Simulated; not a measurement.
# Te₂Mo with one H guest: a line through a two-coordinate scan

One line of a two-coordinate grid on Te₂Mo with one H guest (10 atoms in the cell): place of H10 along a1 is varied, at place of H10 along a2 = 0.500.

Method: DFT PBE+D3(BJ), scalar-relativistic, plane waves, PAW.

28 further runs of the same task are left out: 28 set aside as unsound or not needed.

**1. Starting point**

It takes space group P-6m2 (No. 187, hexagonal). Conventional cell: a = 3.496 Å, b = 3.496 Å, c = 21.311 Å, α = 90.00°, β = 90.00°, γ = 120.00°. Te (site symmetry 3m) is surrounded by 3 Mo at 2.72 Å. Mo (site symmetry 3m) is surrounded by 6 Te at 2.72 Å. Mo (site symmetry -6m2) is surrounded by 6 Te at 2.72 Å.

Structure file:

```xyz
9
Lattice="3.4959 0.0000 0.0000 -1.7480 3.0276 0.0000 0.0000 0.0000 21.3114" Properties=species:S:1:pos:R:3 pbc="T T T"
Te    0.0000    0.0000   19.4941
Te    0.0000    2.0184   12.6465
Te    0.0000    2.0184    5.0289
Te    0.0000    2.0184   16.2824
Te    0.0000    2.0184    8.6649
Te    0.0000    0.0000    1.8173
Mo    0.0000    0.0000   14.4638
Mo    0.0000    0.0000    6.8476
Mo    0.0000    2.0184    0.0000
```

It goes back to an entry of the Materials Project, which need not be the stable form.

This cell was relaxed beforehand with the same method: volume 25.06 Å³/atom, gap on the mesh 0.73 eV.

**2. The scan**

Atoms count from 1 in the order of the input.

A guest moved over a lattice plane through the rigid host; the plane is (1 0 1) of the conventional cell, half-way across the widest gap between atomic layers, origin above Mo9.

- place of H10 along a1: 12 values from 0.000 to 0.917, periodic
- place of H10 along a2: 12 values from 0.000 to 0.917, periodic

Nothing else is relaxed (host rigid, guest held in the plane). Points are written as (first, second).

The two vectors of the plane (Å): (-1.748, -3.028, 21.311); (1.748, -3.028, 0.000).

**3. Point (0/12, 6/12) of the map's two axes**

input.yaml reads:

```yaml
crystal:
  lattice:
    - [3.4959407812, 0.0, 0.0]
    - [-1.7479703906, 3.0275735266, 0.0]
    - [0.0, 0.0, 21.3113513408]
  atoms:
    - { symbol: Te, position: [0.0, 0.0, 0.9147264527] }
    - { symbol: Te, position: [0.3333333333, 0.6666666667, 0.5934158068] }
    - { symbol: Te, position: [0.3333333333, 0.6666666667, 0.2359734255] }
    - { symbol: Te, position: [0.3333333333, 0.6666666667, 0.7640265745] }
    - { symbol: Te, position: [0.3333333333, 0.6666666667, 0.4065841932] }
    - { symbol: Te, position: [0.0, 0.0, 0.0852735473] }
    - { symbol: Mo, position: [0.0, 0.0, 0.6786881624] }
    - { symbol: Mo, position: [0.0, 0.0, 0.3213118376] }
    - { symbol: Mo, position: [0.3333333333, 0.6666666667, 0.0] }
    - { symbol: H, position: [0.4489328076, 0.2244664038, 0.0023330459] }
basis:
  ecutwfc: 420
kpoints:
  mp_grid: { grid: [9, 9, 1] }
hamiltonian:
  xc: pbe
  pseudopotentials: { kind: paw, paw: { folder: soft_1 } }
  dispersion: d3bj
scf:
  occupations: { method: gaussian, width: 0.05 }
output:
  forces: true
  stress: true
  eigenvalues: true
  write_density: true
  write_potential: true
  elf: true
  volumetric_format: npy
```

On the command line:

```bash
$ dft run input.yaml --threads 4 --pin off --max-ram 8192MiB --backend cpu --events-out ev --progress --plain --runs-dir out
```

Standard output:

```text
Warning: RAYON_NUM_THREADS=4 ignored (pool sized by the plan → 4); use --threads N
Engine: dft, aarch64-unknown-linux-gnu
Pseudopotentials: kind: paw
Pseudopotential: Te, paw, valence charge 16, recommended cutoff 420 eV (normal), <dir>
Pseudopotential: Mo, paw, valence charge 14, recommended cutoff 420 eV (normal), <dir>
Pseudopotential: H, paw, valence charge 1, recommended cutoff 420 eV (normal), <dir>
Functional definition: PBE
  parameter kappa = 0.804
  parameter beta = 0.06672455060314922
  exchange = pbe_x(kappa = kappa, mu = beta*pi^2/3)
  correlation = pbe_c(beta = beta)
Crystal: 10 atoms, lattice volume = 225.564 Å³
Basis set: ecut = 420 eV, 4385 PW (Γ), exchange–correlation on 48×48×288 points (8 copies of the dense FFT grid, shifted against one another)
Bands: 84, of which v1, the nominal top of the filled ones, is band 70 counted from 1 (69 counted from 0)
Symmetry: 2 space group operations
Space group: Cm (ITA 8), of the structure as read, at distance tolerance 6.1e-5 Å
k-points: 25 of 81 (time reversal used)
Non-local potential: Te, projectors of the file, l = 0: 2, l = 1: 2, l = 2: 2, l = 3: 1
Non-local potential: Mo, projectors of the file, l = 0: 3, l = 1: 2, l = 2: 2, l = 3: 1
Non-local potential: H, projectors of the file, l = 0: 2, l = 1: 1
PAW form: soft (Blöchl's): semilocal exchange-correlation on the pseudo side does not see the compensation charge
PAW one-centre angular grid: Te, 590 points (default); XC on 64 Gauss nodes
PAW one-centre angular grid: Mo, 590 points (default); XC on 64 Gauss nodes
PAW one-centre angular grid: H, 110 points (default); XC on 64 Gauss nodes
Initial density: superposition of atomic densities (chi_scale 0.1, normalization cell, long waves kept (reshape's long-wave potential 0.09 eV rms))
Initial wavefunctions: pseudopotential atomic-orbital guess
Functional: x = pbe(κ = 0.804, μ = 0.2195149727645171), c = pbe(β = 0.06672455060314922)
SCF iter   1: F=—  HF=-56772.732128 eV  |F-HF|=—  |Δ(HF+E_count)|=         —  Δρ=5.59e-2  dr2=9.52e0  ethr=3.10e-3  ⟨swp⟩=7.2  Hψ=8177  notcnv=0  defer=1
preconditioner: auto → LDOS  [metal: Δε(μ)=0.019 eV  Ē_g=7.857 eV  σ=0.050 eV  W_gap=0.21  n_scr=70 (ndim 8)  ℏωp=18.3 eV  f_vac=0.035  D(μ)=4.94/eV (n_scr^D=12)  β→1.0]
SCF iter   2: F=—  HF=-56774.849417 eV  |F-HF|=—  |Δ(HF+E_count)|=    2.12e0  Δρ=8.84e-2  dr2=3.71e1  ethr=3.10e-3  ⟨swp⟩=3.3  Hψ=4876  notcnv=0  defer=185  recentre
SCF iter   3: F=—  HF=-56770.905844 eV  |F-HF|=—  |Δ(HF+E_count)|=    3.94e0  Δρ=2.75e-2  dr2=3.38e0  ethr=3.10e-3  ⟨swp⟩=3.0  Hψ=4620  notcnv=0  defer=157
SCF iter   4: F=—  HF=-56770.433432 eV  |F-HF|=—  |Δ(HF+E_count)|=   4.72e-1  Δρ=7.47e-3  dr2=2.98e-1  ethr=2.43e-3  ⟨swp⟩=2.4  Hψ=2720  notcnv=0  defer=169
SCF iter   5: F=—  HF=-56770.410452 eV  |F-HF|=—  |Δ(HF+E_count)|=   2.30e-2  Δρ=3.71e-3  dr2=1.43e-1  ethr=2.15e-4  ⟨swp⟩=3.1  Hψ=2919  notcnv=0  defer=169
SCF iter   6: F=—  HF=-56770.403637 eV  |F-HF|=—  |Δ(HF+E_count)|=   6.81e-3  Δρ=2.21e-3  dr2=4.07e-3  ethr=1.03e-4  ⟨swp⟩=2.0  Hψ=2424  notcnv=0  defer=169
SCF iter   7: F=—  HF=-56770.406709 eV  |F-HF|=—  |Δ(HF+E_count)|=   3.07e-3  Δρ=8.55e-4  dr2=1.44e-3  ethr=2.92e-6  ⟨swp⟩=2.0  Hψ=2873  notcnv=0  defer=169
SCF iter   8: F=—  HF=-56770.407066 eV  |F-HF|=—  |Δ(HF+E_count)|=   3.57e-4  Δρ=2.14e-4  dr2=1.71e-4  ethr=1.04e-6  ⟨swp⟩=2.0  Hψ=2499  notcnv=0  defer=169
SCF iter   9: F=—  HF=-56770.407085 eV  |F-HF|=—  |Δ(HF+E_count)|=   1.99e-5  Δρ=5.58e-5  dr2=3.97e-5  ethr=1.23e-7  ⟨swp⟩=2.0  Hψ=2472  notcnv=0  defer=169
SCF iter  10: F=—  HF=-56770.407242 eV  |F-HF|=—  |Δ(HF+E_count)|=   1.56e-4  Δρ=3.45e-5  dr2=1.10e-5  ethr=2.85e-8  ⟨swp⟩=2.0  Hψ=2277  notcnv=0  defer=169
SCF iter  11: F=—  HF=-56770.407241 eV  |F-HF|=—  |Δ(HF+E_count)|=   9.44e-7  Δρ=1.47e-5  dr2=7.04e-7  ethr=7.94e-9  ⟨swp⟩=2.0  Hψ=2275  notcnv=0  defer=169
SCF iter  12: F=—  HF=-56770.407241 eV  |F-HF|=—  |Δ(HF+E_count)|=   4.57e-9  Δρ=6.98e-6  dr2=2.05e-7  ethr=5.06e-10  ⟨swp⟩=1.9  Hψ=2233  notcnv=0  defer=169
SCF iter  13: F=-56770.407241 eV  HF=-56770.407241 eV  |F-HF|=2.10e-8  |Δ(HF+E_count)|=  6.33e-10  Δρ=2.34e-6  dr2=2.65e-8  ethr=7.19e-11  ⟨swp⟩=16.3  Hψ=14619  notcnv=0
SCF 1 converged in 13 iterations: F = -56770.407241 eV  dr2 = 2.65e-8
SCF converged after 13 iterations
Free energy (F): -56770.407241 eV
Harris-Foulkes:  -56770.407241 eV  (|F-HF|=2.10e-8)
Internal energy: -56770.403364 eV  (E = F + TS)
E sigma→0 (E₀):  -56770.405302 eV
Entropy (-TS):   -0.003877 eV (-0.388 meV/atom)
Fermi energy:    13.137014 eV
--- Per-component energies (eV) ---
  E_band       = -1712.805877
  E_kinetic    = 2326.397721
  E_local      = -14385.962862  (includes V_loc(G=0)·N_el)
  E_nonlocal   = 848.769820
  E_hartree    = 6824.450360
  E_xc         = -1276.049203
  E_vxc        = -1287.565189  (∫ρ·V_xc dr)
  E_paw        = -37668.854635  (= ΣΔE_a)
  E_vpaw       = -2863.342342  (= ΣTr[D̂ρ^β])
  E_aug_tail   = -0.000248  (compensation charges beyond the density's cutoff)
  E_ewald      = -13434.158807
  E_disp       = -4.995510  (pairwise vdW)
  E_smearing   = -0.003877  (= −TS)
  E_closure    = -0.000000  (closes the sum)
  Σ components = -56770.407241   (vs F -56770.407241, Δ=0.00e0)
--- Forces (eV/Å), atoms counted from 1 ---
  atom   1  Te    -0.43200451    -0.24941792    -1.29281399
  atom   2  Te    -0.00433943    -0.00250537    -0.01469650
  atom   3  Te     0.00599495     0.00346119    -0.03535258
  atom   4  Te     0.00480412     0.00277366     0.03403391
  atom   5  Te    -0.00441093    -0.00254665     0.01646456
  atom   6  Te    -0.51314700    -0.29626556     1.37261334
  atom   7  Mo     0.00753026     0.00434760     0.01176020
  atom   8  Mo     0.00814524     0.00470266    -0.01509862
  atom   9  Mo     0.07300547     0.04214973     0.00909660
  atom  10  H      0.85442350     0.49330164    -0.08598631
  max |Σ_I F_I| component: 2.06e-5 eV/Å
--- Stress (GPa, compression-positive) ---
        2.024395      -0.185311      -0.067605
       -0.185311       2.238373      -0.039032
       -0.067606      -0.039032       3.203465
  P = ⅓ Tr σ = 2.4887 GPa (24.887 kbar)
--- Band table (eV; the first three rows and the last of 25) ---
  k-point 0: bands = ["-48.4482", "-48.1839", "-48.1734", "-24.5438", "-24.5304", "-24.5096", "-24.5084", "-24.4985", "-24.4736", "-24.4690", "-24.4674", "-24.4398", "-24.4397", "-24.1279", "-24.1279", "-24.1157", "-24.1157", "-24.0780", "-24.0780", "-24.0680", "-24.0680", "-24.0655", "-24.0651", "-24.0536", "-24.0532", "-24.0497", "-24.0374", "-24.0073", "-24.0072", "-23.9977", "-23.9976", "-23.9865", "-23.9767", "-22.6431", "-22.5888", "-22.4594", "-22.3611", "-22.3505", "-22.1902", "-22.1846", "-22.1797", "-22.1742", "-1.1878", "-0.3854", "-0.3290", "0.1326", "0.5486", "0.7313", "4.6487", "7.1221", "7.3068", "8.8227", "9.6017", "10.1182", "10.2394", "10.8592", "10.8599", "10.8707", "10.8715", "11.1183", "11.2695", "11.2912", "11.6358", "11.6382", "11.6489", "11.6511", "11.8552", "12.4175", "12.4312", "14.9958", "15.1065", "15.1887", "15.3740", "15.6208", "15.6449", "15.6724", "15.6760", "15.8837", "15.9136", "15.9745", "15.9764", "16.2195", "18.2377", "18.8496"]
  k-point 1: bands = ["-48.4466", "-48.1827", "-48.1722", "-24.5434", "-24.5285", "-24.5110", "-24.5083", "-24.4967", "-24.4731", "-24.4698", "-24.4677", "-24.4412", "-24.4383", "-24.1281", "-24.1251", "-24.1159", "-24.1129", "-24.0781", "-24.0760", "-24.0682", "-24.0679", "-24.0658", "-24.0651", "-24.0559", "-24.0534", "-24.0484", "-24.0362", "-24.0095", "-24.0078", "-23.9998", "-23.9982", "-23.9852", "-23.9754", "-22.6651", "-22.5804", "-22.4661", "-22.3527", "-22.3421", "-22.2040", "-22.1935", "-22.1916", "-22.1811", "-0.9934", "-0.2157", "-0.1519", "0.2678", "0.6765", "0.8505", "4.8735", "7.3035", "7.4775", "8.7532", "9.4832", "9.9017", "10.1372", "10.4728", "10.4903", "10.7444", "10.9880", "11.0069", "11.0273", "11.2903", "11.3272", "11.4105", "11.4250", "11.5406", "12.1741", "12.2566", "12.3697", "14.4779", "14.6101", "14.8871", "14.9370", "15.0536", "15.0796", "15.2172", "15.2290", "15.5454", "15.6349", "15.7594", "15.8393", "16.7106", "18.6284", "19.5466"]
  k-point 2: bands = ["-48.4428", "-48.1797", "-48.1692", "-24.5438", "-24.5241", "-24.5143", "-24.5085", "-24.4914", "-24.4736", "-24.4714", "-24.4665", "-24.4436", "-24.4351", "-24.1293", "-24.1179", "-24.1171", "-24.1058", "-24.0793", "-24.0731", "-24.0726", "-24.0695", "-24.0626", "-24.0619", "-24.0605", "-24.0520", "-24.0454", "-24.0331", "-24.0142", "-24.0093", "-24.0046", "-23.9997", "-23.9819", "-23.9721", "-22.7218", "-22.5593", "-22.4815", "-22.3314", "-22.3208", "-22.2476", "-22.2371", "-22.2003", "-22.1898", "-0.4453", "0.2591", "0.3494", "0.6558", "1.0369", "1.1858", "5.4951", "7.6857", "7.8674", "8.2764", "9.0911", "9.4183", "9.5020", "9.5741", "9.8064", "10.1835", "10.4770", "10.8994", "10.9211", "10.9401", "11.0041", "11.1953", "11.3901", "11.4065", "11.6199", "11.7697", "11.8866", "13.5037", "14.0216", "14.1384", "14.1830", "14.5376", "14.6950", "14.8264", "14.8487", "15.0744", "15.5580", "15.9555", "16.1005", "17.2985", "18.7204", "18.8393"]
  k-point 24: bands = ["-48.4370", "-48.1736", "-48.1631", "-24.5329", "-24.5281", "-24.5226", "-24.4970", "-24.4911", "-24.4796", "-24.4694", "-24.4654", "-24.4394", "-24.4340", "-24.1333", "-24.1213", "-24.1060", "-24.0938", "-24.0870", "-24.0767", "-24.0757", "-24.0696", "-24.0651", "-24.0585", "-24.0523", "-24.0426", "-24.0398", "-24.0276", "-24.0206", "-24.0130", "-24.0108", "-24.0033", "-23.9755", "-23.9657", "-22.6918", "-22.6072", "-22.5166", "-22.3326", "-22.3220", "-22.2879", "-22.2773", "-22.2229", "-22.2125", "1.0814", "1.6050", "1.8363", "1.8955", "2.0601", "2.1474", "4.5801", "6.9962", "7.0081", "7.1991", "7.4111", "7.7145", "7.7602", "8.9730", "9.0855", "9.5099", "9.7036", "9.8744", "10.0522", "10.3386", "10.4620", "10.8316", "10.8688", "11.0933", "11.1124", "12.1917", "12.2792", "13.3922", "13.8939", "13.9685", "14.0123", "14.3494", "14.3853", "14.7526", "15.1698", "15.2691", "15.4457", "15.6177", "16.0109", "16.4718", "16.6131", "17.1695"]
```

Run time: 22 s. Hardware: 4 threads of Arm Neoverse V1, shared host; peak memory 0.85 GiB.

The maps below are laid out on this run's own conventional cell (a, b, c = 6.055, 3.496, 21.311 Å).

Density in a lattice plane of the grid's cell (edges 6.06 and 21.31 Å, at 0.000 of the third edge), which holds Te and Mo and H.

Ten even steps from ' ' (0.01 e/Å³) to '@' (17.10 e/Å³):
```
..          
##          
            
    ..      
    ##      
--          
::          
    @@      
            
            
            
    @@      
::          
--          
    ##      
    ..      
            
##          
..          
    ==      
```
Columns run along the first of these edges and rows up along the second, over one cell in 6 and 20 even steps from the bottom left corner. Atoms in the plane (fractional): Te at (0.00, 0.09), Te at (0.33, 0.41), Te at (0.33, 0.76), Te at (0.33, 0.24), Te at (0.33, 0.59), Te at (0.00, 0.91), Mo at (0.00, 0.32), Mo at (0.00, 0.68), Mo at (0.33, 0.00), H at (0.78, 1.00).

ELF in the same plane.

Ten even steps from '0' (0.00) to '9' (0.94):
```
262104
051105
721003
064700
250502
724421
734421
250402
076700
000000
076700
250402
734421
724421
250502
064700
721003
051105
262104
123369
```
Columns run along the first of these edges and rows up along the second, over one cell in 6 and 20 even steps from the bottom left corner. Atoms in the plane (fractional): Te at (0.00, 0.09), Te at (0.33, 0.41), Te at (0.33, 0.76), Te at (0.33, 0.24), Te at (0.33, 0.59), Te at (0.00, 0.91), Mo at (0.00, 0.32), Mo at (0.00, 0.68), Mo at (0.33, 0.00), H at (0.78, 1.00).

Both are smooth fields of the valence electrons: close to the nuclei they are not physical.

The highest ELF values outside the cores: 0.99 at H; 0.80 beside Te, off the lines to its neighbours, 1.3 Å from Te; 0.64 on the Te–Mo line, 1.2 Å from Te.

(Part 1 of 3 ends here.)
